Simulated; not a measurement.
**CH₆FNO₂Si: inputs that go wrong**

3 inputs were typed for CH₆FNO₂Si. Each is run as it stands; the log then has to tell whether the result can be used.

Program: an electronic-structure code, Gaussian basis. Level of theory: the settings change from run to run. These are calculated values, not measurements.

### 1 The relaxed structure

The structure was relaxed beforehand with PBE0-D4 in a triple-zeta def2 set.

SMILES `CO[Si](N)(O)F`, 12 atoms, charge 0, spin multiplicity 1.

Atoms are counted from 1 here; the program's logs count them from 0.

Bond lengths: C1–O2 1.412 Å, C1–H7 1.094 Å, C1–H8 1.091 Å, C1–H9 1.094 Å, O2–Si3 1.619 Å, Si3–N4 1.691 Å, Si3–O5 1.630 Å, Si3–F6 1.595 Å, N4–H10 1.007 Å, N4–H11 1.006 Å, O5–H12 0.958 Å. Angles: O2–C1–H7 111.0°, O2–C1–H8 108.1°, O2–C1–H9 111.3°, H7–C1–H8 108.6°, H7–C1–H9 108.9°, H8–C1–H9 108.9°, C1–O2–Si3 125.2°, O2–Si3–N4 113.5°, O2–Si3–O5 106.2°, O2–Si3–F6 109.5°, N4–Si3–O5 112.6°, N4–Si3–F6 105.2°, O5–Si3–F6 109.8°, Si3–N4–H10 119.6°, Si3–N4–H11 120.5°, H10–N4–H11 111.5°, Si3–O5–H12 117.0°.

### 2 Try 1

in.yaml reads:

```yaml
crystal:
  periodic: [false, false, false]
  atoms:
    - {symbol: C, position_ang: [-0.086835, 1.185850, 0.777221]}
    - {symbol: O, position_ang: [0.185657, 0.220636, 0.535149]}
    - {symbol: Si, position_ang: [0.101008, -0.309665, -0.351607]}
    - {symbol: N, position_ang: [0.354129, -1.452394, -0.266130]}
    - {symbol: O, position_ang: [-0.821853, -0.159820, -0.599024]}
    - {symbol: F, position_ang: [0.821259, 0.119342, -1.105331]}
    - {symbol: H, position_ang: [0.300455, 1.443600, 0.393481]}
    - {symbol: H, position_ang: [-0.027753, 1.143589, 1.524022]}
    - {symbol: H, position_ang: [-0.699250, 1.278742, 0.482207]}
    - {symbol: H, position_ang: [0.931181, -1.644670, -0.345767]}
    - {symbol: H, position_ang: [0.064045, -1.608212, 0.183427]}
    - {symbol: H, position_ang: [-0.974889, -0.390431, -1.091689]}
basis:
  gaussian: {orbitals: pcseg-2, fitting: {mean_field: cc-pVTZ-jkfit}}
total_charge: 1
magnetization: {spin_polarized: true, initial_magnetization: 1}
hamiltonian: {xc: {name: PBE}}
```

The run is started by

```
$ dft run in.yaml --threads 4 --pin off --events-out ev --progress --plain --max-ram 10444MiB
```

The log of the run:

```text
Functional definition: PBE
  name "PBE"
  cite "Perdew, Burke & Ernzerhof, Phys. Rev. Lett. 77, 3865 (1996) doi:10.1103/PhysRevLett.77.3865"
  parent pbe
  parameter kappa = 0.804
  parameter beta = 0.06672455060314922
  exchange = pbe_x(kappa = kappa, mu = beta*pi^2/3)
  correlation = pbe_c(beta = beta)
696 factors; integrals over basis functions are off by at most 6.5e-1 eV
mean field evaluation 1: about -17070.9181 eV, gradient 1.6e2 eV
mean field evaluation 2: about -16705.5569 eV, gradient 3.2e2 eV
mean field evaluation 4: about -17139.1116 eV, gradient 5.1e1 eV
mean field evaluation 8: about -17147.2775 eV, gradient 4.9e0 eV
mean field evaluation 16: about -17147.4032 eV, gradient 1.9e-2 eV
mean field evaluation 32: about -17147.3772 eV, gradient 1.8e0 eV
mean field -17147.40317844 eV, -630.1554438803 hartree, gradient 1.4e-5 eV, S^2 0.751231; 4 other end points of the search recorded, 0 dependent functions left out
reference -17147.40321475 eV, -630.1554452146 hartree; 29, 28 occupied and 239, 240 virtual orbitals, 696 factors
Total energy: -17147.40321475 eV, -630.1554452146 hartree
```

It took 8 s on 4 threads of Intel Xeon Platinum 8259CL at 2.50GHz, shared host; peak memory 0.66 GiB.

Diagnosis: The run converged, but a converged run isn't a right one. The geometry is squeezed well below its size. The shortest distance is 0.56 Å (N4–H11), against 0.96 Å in the relaxed molecule. It also asks for charge 1 and multiplicity 2, another species or state than the molecule above. Its energy is no property of the relaxed molecule. Fix: use the relaxed coordinates, and set charge and spin to those of the species named.

### 3 Try 2

in.yaml reads:

```yaml
crystal:
  periodic: [false, false, false]
  atoms:
    - {symbol: C, position_ang: [-0.124051, 1.694072, 1.110315]}
    - {symbol: O, position_ang: [0.309429, 0.367727, 0.891914]}
    - {symbol: Si, position_ang: [0.168347, -0.442379, -0.502295]}
    - {symbol: N, position_ang: [0.590215, -2.074849, -0.380186]}
    - {symbol: O, position_ang: [-1.369755, -0.228315, -0.998374]}
    - {symbol: F, position_ang: [1.173228, 0.170488, -1.579044]}
    - {symbol: H, position_ang: [0.500758, 2.406000, 0.562115]}
    - {symbol: H, position_ang: [-0.039648, 1.905982, 2.177175]}
    - {symbol: H, position_ang: [-1.165416, 1.826775, 0.803678]}
    - {symbol: H, position_ang: [1.551969, -2.349529, -0.493953]}
    - {symbol: H, position_ang: [0.106741, -2.680353, 0.262038]}
    - {symbol: H, position_ang: [-1.624816, -0.650718, -1.819482]}
basis:
  gaussian: {orbitals: "6-31G*"}
magnetization: {spin_polarized: true, initial_magnetization: 4}
hamiltonian: {xc: {name: B97}}
scf: {lower_state_search: off}
output: {forces: true}
```

Launched as before.

The log of the run:

```text
Functional definition: B97
  name "B97"
  cite "Becke, J. Chem. Phys. 107, 8554 (1997) doi:10.1063/1.475007"
  parameter cx = 0.1943
  parameter cx0 = 0.8094
  parameter cx1 = 0.5073
  parameter cx2 = 0.7481
  parameter css0 = 0.1737
  parameter css1 = 2.3487
  parameter css2 = -2.4868
  parameter cos0 = 0.9454
  parameter cos1 = 0.7471
  parameter cos2 = -4.5961
  exchange = spin_sum(e_x_unif_s*poly(b97_u_x, cx0, cx1, cx2)) + cx*exact_x
  correlation = spin_sum(e_c_pw_same_spin*poly(b97_u_same, css0, css1, css2))
      + integral(e_c_pw_opposite_spin*poly(b97_u_opposite, cos0, cos1, cos2))
these checks for a lower state are left out or cut short: stability, starts, cluster_reference, orbital_swaps, neighbouring_geometries, increment
1014 factors; integrals over basis functions are off by at most 9.0e-4 eV
mean field evaluation 1: about -17286.6114 eV, gradient 5.0e1 eV
mean field evaluation 2: about -17230.3238 eV, gradient 1.1e2 eV
mean field evaluation 4: about -17295.6892 eV, gradient 1.0e1 eV
mean field evaluation 8: about -17296.4673 eV, gradient 1.3e0 eV
mean field evaluation 16: about -17296.8297 eV, gradient 8.1e-2 eV
mean field evaluation 32: about -17296.8688 eV, gradient 5.9e-2 eV
mean field -17296.86893365 eV, -635.6482090729 hartree, gradient 3.2e-6 eV, S^2 6.005995; 0 other end points of the search recorded, 0 dependent functions left out
the calculation of the forces begins
reference -17296.86896974 eV, -635.6482103992 hartree; 31, 27 occupied and 75, 79 virtual orbitals, 1014 factors
Total energy: -17296.86896974 eV, -635.6482103992 hartree
Atom 0 at    -0.124051     1.694072     1.110315 Å, force    -2.327463     4.436092     2.940832 eV/Å
Atom 1 at     0.309429     0.367727     0.891914 Å, force     1.458375    -0.700944     3.933022 eV/Å
Atom 2 at     0.168347    -0.442379    -0.502295 Å, force    -0.912902     0.892353    -3.967036 eV/Å
Atom 3 at     0.590215    -2.074849    -0.380186 Å, force    -0.120955    -2.394453    -0.375555 eV/Å
Atom 4 at    -1.369755    -0.228315    -0.998374 Å, force    -0.927590     1.377105     0.672135 eV/Å
Atom 5 at     1.173228     0.170488    -1.579044 Å, force     0.644908     0.289374    -1.324975 eV/Å
Atom 6 at     0.500758     2.406000     0.562115 Å, force     0.418441    -0.043458    -0.889771 eV/Å
Atom 7 at    -0.039648     1.905982     2.177175 Å, force     0.227049    -0.141386     0.047734 eV/Å
Atom 8 at    -1.165416     1.826775     0.803678 Å, force    -0.184260     0.111204    -0.678790 eV/Å
Atom 9 at     1.551969    -2.349529    -0.493953 Å, force     3.935361    -1.509746    -1.053384 eV/Å
Atom 10 at     0.106741    -2.680353     0.262038 Å, force    -1.946985    -1.663511     1.542370 eV/Å
Atom 11 at    -1.624816    -0.650718    -1.819482 Å, force    -0.263979    -0.652631    -0.846581 eV/Å
Dipole moment:    -0.169297     0.061380     0.132045 e Å
Checks for a lower state left out: stability, starts, cluster_reference, orbital_swaps, neighbouring_geometries, increment
```

Wall time 10 s (4 threads of Intel Xeon Platinum 8259CL at 2.50GHz, shared host); peak memory 0.53 GiB.

Diagnosis: It ended without an error, which proves nothing about the input. The spin is set far too high for this molecule. It asks for 4 unpaired electrons; the ground state has 0. Its energy belongs to an excited spin state, not the ground state. Fix: set initial_magnetization back to that of the ground state.

### 4 Try 3

in.yaml reads:

```yaml
crystal:
  periodic: [false, false, false]
  atoms:
    - {symbol: C, position_ang: [-0.124051, 1.694072, 1.110315]}
    - {symbol: O, position_ang: [0.309429, 0.367727, 0.891914]}
    - {symbol: Si, position_ang: [0.168347, -0.442379, -0.502295]}
    - {symbol: N, position_ang: [0.590215, -2.074849, -0.380186]}
    - {symbol: O, position_ang: [-1.369755, -0.228315, -0.998374]}
    - {symbol: F, position_ang: [1.173228, 0.170488, -1.579044]}
    - {symbol: H, position_ang: [0.500758, 2.406000, 0.562115]}
    - {symbol: H, position_ang: [-0.039648, 1.905982, 2.177175]}
    - {symbol: H, position_ang: [-1.165416, 1.826775, 0.803678]}
    - {symbol: H, position_ang: [1.551969, -2.349529, -0.493953]}
    - {symbol: H, position_ang: [0.106741, -2.680353, 0.262038]}
    - {symbol: H, position_ang: [-0.124051, 1.744072, 1.410315]}
basis:
  gaussian: {orbitals: def2-mTZVP, fitting: {mean_field: def2-universal-jkfit}, final_grid: {core_spheres: 5, valence_spheres: 4, degree: 11}}
hamiltonian: {xc: {name: SPW92}}
accuracy: high
```

Launched as before.

The log of the run:

```text
Functional definition: SPW92
  name "SPW92"
  cite "Dirac, Proc. Camb. Phil. Soc. 26, 376 (1930) doi:10.1017/S0305004100016108"
  cite "Slater, Phys. Rev. 81, 385 (1951) doi:10.1103/PhysRev.81.385"
  cite "Perdew & Wang, Phys. Rev. B 45, 13244 (1992) doi:10.1103/PhysRevB.45.13244"
  exchange = slater_x
  correlation = pw_c
619 factors; integrals over basis functions are off by at most 1.6e0 eV
mean field evaluation 1: about -17086.3956 eV, gradient 1.4e2 eV
mean field evaluation 2: about -16795.5019 eV, gradient 2.4e2 eV
mean field evaluation 4: about -17109.4340 eV, gradient 7.8e1 eV
mean field evaluation 8: about -17123.6355 eV, gradient 6.6e0 eV
mean field evaluation 16: about -17123.8266 eV, gradient 4.3e-4 eV
mean field evaluation 32: about -17123.7233 eV, gradient 2.1e0 eV
mean field -17123.82668827 eV, -629.2890238474 hartree, gradient 5.8e-8 eV, S^2 0.000000; 4 other end points of the search recorded, 0 dependent functions left out
reference -17123.82669167 eV, -629.2890239724 hartree; 29, 29 occupied and 116, 116 virtual orbitals, 619 factors
Total energy: -17123.82669167 eV, -629.2890239724 hartree
```

Run time: 2.3 s. Hardware: 4 threads of Intel Xeon Platinum 8259CL at 2.50GHz, shared host; peak memory 0.53 GiB.

**Diagnosis.** The run converged, but a converged run isn't a right one. One atom was put on top of another. The shortest distance is 0.30 Å (C1–H12), against 0.96 Å in the relaxed molecule. Its energy is no property of the relaxed molecule. Cure: restore the atom's position.

### 5 Summary

```
try             level      ended                                           cause   time
  1       PBE/pcseg-2  converged    the geometry is squeezed well below its size    8 s
  2        B97/6-31G*  converged  the spin is set far too high for this molecule   10 s
  3  SPW92/def2-mTZVP  converged              one atom was put on top of another  2.3 s
```

**Reading.** 3 converged. The dangerous case is the input that converges on a wrong geometry, charge, spin, basis or grid: often only a look at the input shows it.
